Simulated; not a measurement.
# Al3Ni2: one candidate structure, part 2 of 2

Where does Al3Ni2 go from the start given, structure listed in a database for this formula (P-3m1, No. 164)?

DFT PBE, scalar-relativistic, plane waves, PAW. Earlier steps stand in the parts before.

## Step 4: Full relaxation

input.yaml reads:

```yaml
crystal:
  lattice:
    - [4.0535036334, 0.0, 0.0]
    - [-2.0267518167, 3.5104371209, 0.0]
    - [0.0, 0.0, 4.8817380739]
  atoms:
    - { symbol: Al, position: [0.0, 0.0, 0.0] }
    - { symbol: Al, position: [0.3333333333, 0.6666666667, 0.6475700066] }
    - { symbol: Al, position: [0.6666666667, 0.3333333333, 0.3524299934] }
    - { symbol: Ni, position: [0.3333333333, 0.6666666667, 0.1466819808] }
    - { symbol: Ni, position: [0.6666666667, 0.3333333333, 0.8533180192] }
basis:
  ecutwfc: 420
kpoints:
  mp_grid: { grid: [12, 12, 8] }
hamiltonian:
  xc: pbe
scf:
  occupations: { method: gaussian, width: 0.1 }
output:
  forces: true
  stress: true
  eigenvalues: true
relax:
  adjacent_minimum: "off"
  f_tol: 0.01
  max_steps: 80
  cell: { stress_tol: 0.05 }
```

On the command line:

```console
> dft run input.yaml --threads 1 --pin off --max-ram 2560MiB --backend cpu --events-out ev --progress --plain --runs-dir out
```

Output, cut to the lines that bear on the results:

```text
Warning: RAYON_NUM_THREADS=1 ignored (pool sized by the plan → 1); use --threads N
[...]
Pseudopotentials: kind: paw
Pseudopotential: Al, paw, valence charge 3, recommended cutoff 420 eV (normal), Al.paw
Pseudopotential: Ni, paw, valence charge 18, recommended cutoff 420 eV (normal), Ni.paw
Functional definition: PBE
[...]
Crystal: 5 atoms, lattice volume = 69.465 Å³
Basis set: ecut = 420 eV, 1373 PW (Γ), exchange–correlation on 60×60×72 points (8 copies of the dense FFT grid, shifted against one another)
Bands: 28, of which v1, the nominal top of the filled ones, is band 23 counted from 1 (22 counted from 0)
Symmetry: 12 space group operations
Space group: P-3m1 (ITA 164), of the structure as read, at distance tolerance 4.1e-5 Å
k-points: 131 of 1152
[...]
SCF iter   1: F=—  HF=-13295.016111 eV  |F-HF|=—  |Δ(HF+E_count)|=         —  Δρ=2.04e-3  dr2=2.22e-3  ethr=1.77e-3  ⟨swp⟩=6.2  Hψ=16574  notcnv=0
[...]
        0.000000       0.000000       0.028201
  P = ⅓ Tr σ = 0.0135 GPa (0.135 kbar)
--- Band table (eV; the first three rows and the last of 131) ---
[... band rows left out ...]
[...]
--- Relaxed structure (3 steps of the walk, 3 accepted, 1 SCFs on fresh bases) ---
  F+E_penalty+E_count = -13295.01785360 eV   max|allowed force component| = 2.367e-3 eV/Å   (the final SCF, on the basis selected at the relaxed cell)
  cell:  # Å, volume = 69.4345 Å³
    - [4.0429754241138065, 0.0, 6.529505039889006e-19]
    - [-2.0214877120569033, 3.501319424158721, -3.264752519944503e-19]
    - [7.863649879108687e-19, -9.148562750451588e-34, 4.905041884779428]
  atoms:
    - { symbol: Al, position: [-1.8422939690842228e-35, -9.143827763085323e-37, -1.1104673746038773e-21] }
    - { symbol: Al, position: [0.3333333333333332, 0.6666666666666664, 0.6475590323127042] }
    - { symbol: Al, position: [0.6666666666666664, 0.3333333333333332, 0.3524409676872957] }
    - { symbol: Ni, position: [0.3333333333333332, 0.6666666666666664, 0.14648157118133623] }
    - { symbol: Ni, position: [0.6666666666666664, 0.3333333333333332, 0.8535184288186638] }
```

Wall time 45 s (1 thread of Intel Xeon Platinum 8488C (Sapphire Rapids), shared host); peak memory 0.53 GiB.

The steps of the relaxation:

| step | energy from step 1 (eV/cell) | largest force component (eV/Å) | pressure (GPa) | volume (Å³) |
| --- | --- | --- | --- | --- |
| 1 | 0.0000 | 0.0235 | 0.00 | 69.47 |
| 2 | -0.0016 | 0.0089 | 0.01 | 69.44 |
| 3 | -0.0019 | 0.0024 | 0.01 | 69.43 |
| 4 | -0.0019 | 0.0024 | 0.01 | 69.43 |

Step 1 is the start. Step 4 repeats the geometry before it on a plane-wave basis chosen anew for that cell, so its energy need not be comparable with the rows above.

|  | before | after | change |
| --- | --- | --- | --- |
| a (Å) | 4.054 | 4.043 | -0.3 % |
| b (Å) | 4.054 | 4.043 | -0.3 % |
| c (Å) | 4.882 | 4.905 | +0.5 % |
| volume (Å³/atom) | 13.89 | 13.89 | 0.0 % |
| shortest distance (Å) | 2.437 | 2.442 | +0.2 % |
| space group (0.01 Å) | P-3m1 | P-3m1 | same |

The run keeps the 12 symmetry operations of the start, so it could not have lowered the symmetry.

## Step 5: Results

The summary covers parts 1 to 2. Changes of volume or cell count from the first structure of part 1.

Formation energies count from the elements, computed with the same settings in runs not shown here.

| quantity | value |
| --- | --- |
| cell | a = 4.043 Å, b = 4.043 Å, c = 4.905 Å, α = 90.00°, β = 90.00°, γ = 120.00° |
| space group | P-3m1 (No. 164) |
| volume | 13.89 Å³/atom |
| gap on the mesh | none (metal) |
| formation energy from the elements | -0.612 eV/atom |

What this shows: The space group stayed P-3m1, and from the first guess the volume went from 13.49 to 13.89 Å³/atom. With -0.61 eV/atom it lies under the elements, which doesn't yet make it stable against other compounds of them. A spin-polarised run here lost its starting moments, which speaks against magnetism, though one start doesn't rule it out.
